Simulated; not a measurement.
**CH6InNO: single points with varied inputs**

How do the results and run time of CH6InNO respond when the settings are drawn wide?

Computed with an electronic-structure code, Gaussian basis. Level: the settings change from run to run.

### 1 The geometry

The geometry comes from an earlier relaxation with PBE0-D4 in a triple-zeta def2 set; it is a stationary point, not always the lowest conformer. In takes a core potential in def2 sets; no spin-orbit term is included.

10 atoms, charge 0, spin multiplicity 1.

Atoms are counted from 1 here; the program's logs count them from 0.

Bond lengths: C1–In2 2.128 Å, C1–H5 1.089 Å, C1–H6 1.090 Å, C1–H7 1.090 Å, In2–N3 2.021 Å, In2–O4 1.997 Å, N3–H8 1.009 Å, N3–H9 1.009 Å, O4–H10 0.959 Å. Angles: In2–C1–H5 109.1°, In2–C1–H6 110.4°, In2–C1–H7 109.9°, H5–C1–H6 109.6°, H5–C1–H7 109.1°, H6–C1–H7 108.7°, C1–In2–N3 130.5°, C1–In2–O4 117.3°, N3–In2–O4 112.0°, In2–N3–H8 118.6°, In2–N3–H9 119.5°, H8–N3–H9 109.4°, In2–O4–H10 113.5°.

### 2 rPW86-PBE/def2-SVPD

Contents of in.yaml:

```yaml
crystal:
  periodic: [false, false, false]
  atoms:
    - {symbol: C, position_ang: [-1.040082, 1.461591, 0.671095]}
    - {symbol: In, position_ang: [0.082745, -0.085291, -0.265117]}
    - {symbol: N, position_ang: [0.900534, -1.764470, 0.507541]}
    - {symbol: O, position_ang: [0.266986, -0.010403, -2.252076]}
    - {symbol: H, position_ang: [-1.589214, 2.013835, -0.090379]}
    - {symbol: H, position_ang: [-1.739339, 1.039007, 1.392450]}
    - {symbol: H, position_ang: [-0.369015, 2.144218, 1.193236]}
    - {symbol: H, position_ang: [1.612909, -2.243248, -0.023011]}
    - {symbol: H, position_ang: [1.135885, -1.795741, 1.487957]}
    - {symbol: H, position_ang: [0.738590, -0.759508, -2.621687]}
basis:
  gaussian: {orbitals: def2-SVPD}
hamiltonian: {xc: {name: rPW86-PBE}}
output: {forces: true}
```

Started as:

```bash
> dft run in.yaml --threads 4 --pin off --events-out ev --progress --plain --max-ram 10444MiB
```

The program printed:

```text
Functional definition: rPW86-PBE
  name "rPW86-PBE"
  cite "Murray, Lee & Langreth, J. Chem. Theory Comput. 5, 2754 (2009) doi:10.1021/ct900365q"
  cite "Perdew, Burke & Ernzerhof, Phys. Rev. Lett. 77, 3865 (1996) doi:10.1103/PhysRevLett.77.3865"
  parent pbe
  exchange = rpw86_x
  correlation = pbe_c
1266 factors; their error is unknown
mean field evaluation 1: about -9832.1984 eV, gradient 1.1e2 eV
mean field evaluation 2: about -9688.1609 eV, gradient 2.2e2 eV
mean field evaluation 4: about -9856.4985 eV, gradient 2.5e1 eV
mean field evaluation 8: about -9858.1019 eV, gradient 1.8e-1 eV
mean field evaluation 16: about -9858.0567 eV, gradient 8.4e-4 eV
mean field -9858.05674792 eV, -362.2769034551 hartree, gradient 7.1e-5 eV, S^2 0.000000; 0 other end points of the search recorded, 0 dependent functions left out
the calculation of the forces begins
reference -9858.05688719 eV, -362.2769085732 hartree; 24, 24 occupied and 119, 119 virtual orbitals, 1266 factors
Total energy: -9858.05688719 eV, -362.2769085732 hartree
Atom 0 at    -1.040082     1.461591     0.671095 Å, force    -0.072880     0.093415     0.043597 eV/Å
Atom 1 at     0.082745    -0.085291    -0.265117 Å, force    -0.235059     0.388038     0.598316 eV/Å
Atom 2 at     0.900534    -1.764470     0.507541 Å, force    -0.010861    -0.444786     0.146042 eV/Å
Atom 3 at     0.266986    -0.010403    -2.252076 Å, force    -0.215647     0.522292    -0.901385 eV/Å
Atom 4 at    -1.589214     2.013835    -0.090379 Å, force    -0.222927     0.219750    -0.305202 eV/Å
Atom 5 at    -1.739339     1.039007     1.392450 Å, force    -0.285664    -0.173643     0.288446 eV/Å
Atom 6 at    -0.369015     2.144218     1.193236 Å, force     0.273745     0.272510     0.208787 eV/Å
Atom 7 at     1.612909    -2.243248    -0.023011 Å, force     0.343661    -0.303184    -0.269329 eV/Å
Atom 8 at     1.135885    -1.795741     1.487957 Å, force     0.096323    -0.077211     0.520692 eV/Å
Atom 9 at     0.738590    -0.759508    -2.621687 Å, force     0.329309    -0.497183    -0.329964 eV/Å
Dipole moment:     0.139496    -0.041823     0.440533 e Å
```

It took 3 s on 4 threads of Arm Neoverse V2, shared host.

Largest force 1.064 eV/Å, dipole 2.23 D.

### 3 LC-wPBE/ANO-RCC-VTZP

Set apart from the defaults: atoms shaken by 0.03 Å.

Contents of in.yaml:

```yaml
crystal:
  periodic: [false, false, false]
  atoms:
    - {symbol: C, position_ang: [-1.074085, 1.479831, 0.701247]}
    - {symbol: In, position_ang: [0.075579, -0.080143, -0.266241]}
    - {symbol: N, position_ang: [0.922804, -1.762931, 0.573562]}
    - {symbol: O, position_ang: [0.354128, -0.009017, -2.341905]}
    - {symbol: H, position_ang: [-1.616273, 2.045760, -0.127795]}
    - {symbol: H, position_ang: [-1.777810, 1.010616, 1.320412]}
    - {symbol: H, position_ang: [-0.344148, 2.178772, 1.147025]}
    - {symbol: H, position_ang: [1.588828, -2.196832, -0.005046]}
    - {symbol: H, position_ang: [1.135655, -1.817335, 1.519396]}
    - {symbol: H, position_ang: [0.745171, -0.744694, -2.678644]}
basis:
  gaussian: {orbitals: ANO-RCC-VTZP}
hamiltonian: {xc: {name: LC-wPBE}}
output: {forces: true}
```

Same command.

The program printed:

```text
Functional definition: LC-wPBE
  name "LC-wPBE"
  cite "Vydrov & Scuseria, J. Chem. Phys. 125, 234109 (2006) doi:10.1063/1.2409292"
  cite "Heyd & Scuseria, J. Chem. Phys. 120, 7274 (2004) doi:10.1063/1.1668634"
  cite "Ernzerhof & Perdew, J. Chem. Phys. 109, 3313 (1998) doi:10.1063/1.476928"
  cite "Perdew, Burke & Ernzerhof, Phys. Rev. Lett. 77, 3865 (1996) doi:10.1103/PhysRevLett.77.3865"
  parent pbe
  parameter omega = 0.4/bohr
  exchange = pbe_x_sr(omega) + exact_x_lr(omega)
  correlation = pbe_c
1632 factors; their error is unknown
524 factors; integrals over basis functions are off by at most 4.8e-5 eV
mean field evaluation 1: about -164678.8746 eV, gradient 8.2e1 eV
mean field evaluation 2: about -164675.4816 eV, gradient 9.4e1 eV
mean field evaluation 4: about -164690.6227 eV, gradient 3.6e0 eV
mean field evaluation 8: about -164690.6493 eV, gradient 6.2e-2 eV
mean field evaluation 16: about -164690.6100 eV, gradient 1.3e-4 eV
mean field -164690.60996879 eV, -6052.2682850482 hartree, gradient 3.7e-5 eV, S^2 0.000000; 0 other end points of the search recorded, 0 dependent functions left out
the calculation of the forces begins
reference -164690.60996880 eV, -6052.2682850486 hartree; 38, 38 occupied and 204, 204 virtual orbitals, 1632 factors
Total energy: -164690.60996880 eV, -6052.2682850486 hartree
Relativity: scalar
Atom 0 at    -1.074085     1.479831     0.701247 Å, force     1.127552     1.050094    -3.001282 eV/Å
Atom 1 at     0.075579    -0.080143    -0.266241 Å, force     0.242704    -0.284734    -0.806996 eV/Å
Atom 2 at     0.922804    -1.762931     0.573562 Å, force    -1.707723     1.624743    -1.861153 eV/Å
Atom 3 at     0.354128    -0.009017    -2.341905 Å, force    -1.962568     3.143738     3.205737 eV/Å
Atom 4 at    -1.616273     2.045760    -0.127795 Å, force     0.689124    -0.777406     1.158733 eV/Å
Atom 5 at    -1.777810     1.010616     1.320412 Å, force    -0.780528    -0.268773     1.272099 eV/Å
Atom 6 at    -0.344148     2.178772     1.147025 Å, force    -0.688721    -0.461457     0.247009 eV/Å
Atom 7 at     1.588828    -2.196832    -0.005046 Å, force     0.878119    -0.692616    -0.431209 eV/Å
Atom 8 at     1.135655    -1.817335     1.519396 Å, force     0.468793    -0.117120     1.694109 eV/Å
Atom 9 at     0.745171    -0.744694    -2.678644 Å, force     1.733249    -3.216470    -1.477047 eV/Å
Dipole moment:     0.087072    -0.031080     0.518736 e Å
```

It took 9.5 s on 4 threads of Arm Neoverse V2, shared host; peak memory 0.81 GiB.

Largest force 4.900 eV/Å, dipole 2.53 D.

### 4 revPBE/STO-3G

Set apart from the defaults: charge -1, multiplicity 2, restricted open-shell orbitals, a point charge of 1.00 e beside it, D4 dispersion.

Contents of in.yaml:

```yaml
crystal:
  periodic: [false, false, false]
  atoms:
    - {symbol: C, position_ang: [-1.040082, 1.461591, 0.671095]}
    - {symbol: In, position_ang: [0.082745, -0.085291, -0.265117]}
    - {symbol: N, position_ang: [0.900534, -1.764470, 0.507541]}
    - {symbol: O, position_ang: [0.266986, -0.010403, -2.252076]}
    - {symbol: H, position_ang: [-1.589214, 2.013835, -0.090379]}
    - {symbol: H, position_ang: [-1.739339, 1.039007, 1.392450]}
    - {symbol: H, position_ang: [-0.369015, 2.144218, 1.193236]}
    - {symbol: H, position_ang: [1.612909, -2.243248, -0.023011]}
    - {symbol: H, position_ang: [1.135885, -1.795741, 1.487957]}
    - {symbol: H, position_ang: [0.738590, -0.759508, -2.621687]}
basis:
  gaussian: {orbitals: STO-3G, point_charges: [{charge: 1.00, position_ang: [5.979, -0.204, -0.364]}]}
total_charge: -1
magnetization: {spin_polarized: false, initial_magnetization: 1}
hamiltonian: {xc: {name: revPBE}, dispersion: d4}
```

Launched as before.

The program printed:

```text
Functional definition: revPBE
  name "revPBE"
  cite "Zhang & Yang, Phys. Rev. Lett. 80, 890 (1998) doi:10.1103/PhysRevLett.80.890"
  cite "Perdew, Burke & Ernzerhof, Phys. Rev. Lett. 77, 3865 (1996) doi:10.1103/PhysRevLett.77.3865"
  parameter kappa = 1.245
  parameter beta = 0.06672455060314922
  exchange = pbe_x(kappa = kappa, mu = beta*pi^2/3)
  correlation = pbe_c(beta = beta)
662 factors; integrals over basis functions are off by at most 5.8e-5 eV
mean field evaluation 1: about -159287.9563 eV, gradient 2.4e1 eV
mean field evaluation 2: about -159287.8733 eV, gradient 2.4e1 eV
mean field evaluation 4: about -159289.9144 eV, gradient 7.9e0 eV
mean field evaluation 8: about -159290.2543 eV, gradient 1.2e-1 eV
mean field evaluation 16: about -159290.2516 eV, gradient 5.5e-5 eV
mean field -159290.25159155 eV, -5853.8087751791 hartree, gradient 5.4e-5 eV, S^2 0.750000; 2 other end points of the search recorded, 0 dependent functions left out
reference -159290.25162312 eV, -5853.8087763390 hartree; 39, 38 occupied and 9, 10 virtual orbitals, 662 factors
Total energy: -159290.76294915 eV, -5853.8275672241 hartree
```

Wall time 0.9 s (4 threads of Arm Neoverse V2, shared host).

### 5 revPBE0/def2-TZVPD

This run has atoms shaken by 0.08 Å, D3(BJ) with three-body dispersion, relativity set to scalar, the search for lower states set to off.

Contents of in.yaml:

```yaml
crystal:
  periodic: [false, false, false]
  atoms:
    - {symbol: C, position_ang: [-1.034622, 1.478130, 0.720478]}
    - {symbol: In, position_ang: [0.071210, -0.102229, -0.296132]}
    - {symbol: N, position_ang: [0.791480, -1.739169, 0.554001]}
    - {symbol: O, position_ang: [0.180907, 0.011930, -2.235854]}
    - {symbol: H, position_ang: [-1.664852, 2.009376, 0.002486]}
    - {symbol: H, position_ang: [-1.603419, 1.243119, 1.265513]}
    - {symbol: H, position_ang: [-0.416973, 2.182256, 1.224126]}
    - {symbol: H, position_ang: [1.519113, -2.144980, 0.016267]}
    - {symbol: H, position_ang: [1.108086, -1.714867, 1.586404]}
    - {symbol: H, position_ang: [0.725456, -0.773407, -2.666416]}
basis:
  gaussian: {orbitals: def2-TZVPD}
hamiltonian: {xc: {name: revPBE0}, dispersion: d3bjatm, pseudopotentials: {relativity: scalar}}
scf: {lower_state_search: off}
output: {forces: true}
```

Same command.

The program printed:

```text
Functional definition: revPBE0
  name "revPBE0"
  cite "Zhang & Yang, Phys. Rev. Lett. 80, 890 (1998) doi:10.1103/PhysRevLett.80.890"
  cite "Adamo & Barone, J. Chem. Phys. 110, 6158 (1999) doi:10.1063/1.478522"
  cite "Perdew, Burke & Ernzerhof, Phys. Rev. Lett. 77, 3865 (1996) doi:10.1103/PhysRevLett.77.3865"
  parameter a = 0.25
  parameter kappa = 1.245
  parameter beta = 0.06672455060314922
  exchange = (1 - a)*pbe_x(kappa = kappa, mu = beta*pi^2/3) + a*exact_x
  correlation = pbe_c(beta = beta)
these checks for a lower state are left out or cut short: stability, starts, cluster_reference, orbital_swaps, neighbouring_geometries, increment
1356 factors; their error is unknown
mean field evaluation 1: about -9827.7339 eV, gradient 1.0e2 eV
mean field evaluation 2: about -9793.6526 eV, gradient 1.5e2 eV
mean field evaluation 4: about -9846.8409 eV, gradient 1.1e1 eV
mean field evaluation 8: about -9847.1092 eV, gradient 2.8e-1 eV
mean field evaluation 16: about -9847.1463 eV, gradient 9.6e-5 eV
mean field -9847.14624882 eV, -361.8759500087 hartree, gradient 6.7e-6 eV, S^2 0.000000; 0 other end points of the search recorded, 0 dependent functions left out
the calculation of the forces begins
reference -9847.14630743 eV, -361.8759521627 hartree; 24, 24 occupied and 200, 200 virtual orbitals, 1356 factors
Total energy: -9847.48324501 eV, -361.8883343904 hartree
Relativity: scalar
Atom 0 at    -1.034622     1.478130     0.720478 Å, force    12.839616     5.664922   -14.123047 eV/Å
Atom 1 at     0.071210    -0.102229    -0.296132 Å, force    -1.012413     1.448457     1.325953 eV/Å
Atom 2 at     0.791480    -1.739169     0.554001 Å, force     0.530162    -0.408163     3.036196 eV/Å
Atom 3 at     0.180907     0.011930    -2.235854 Å, force     1.946817    -2.592586    -2.606707 eV/Å
Atom 4 at    -1.664852     2.009376     0.002486 Å, force     0.553312     0.239264    -0.497480 eV/Å
Atom 5 at    -1.603419     1.243119     1.265513 Å, force   -14.005083    -6.960011    14.124595 eV/Å
Atom 6 at    -0.416973     2.182256     1.224126 Å, force     0.902780     0.674211     0.105166 eV/Å
Atom 7 at     1.519113    -2.144980     0.016267 Å, force     0.794813    -0.656889    -0.313336 eV/Å
Atom 8 at     1.108086    -1.714867     1.586404 Å, force    -0.726056    -0.015348    -2.449426 eV/Å
Atom 9 at     0.725456    -0.773407    -2.666416 Å, force    -1.823948     2.606144     1.398087 eV/Å
Dipole moment:     0.250373    -0.082337     0.328510 e Å
Checks for a lower state left out: stability, starts, cluster_reference, orbital_swaps, neighbouring_geometries, increment
```

Wall time 2.5 s (4 threads of Arm Neoverse V2, shared host); peak memory 0.59 GiB.

Largest force 21.073 eV/Å, dipole 2.02 D.

[end of part 1 of 2]
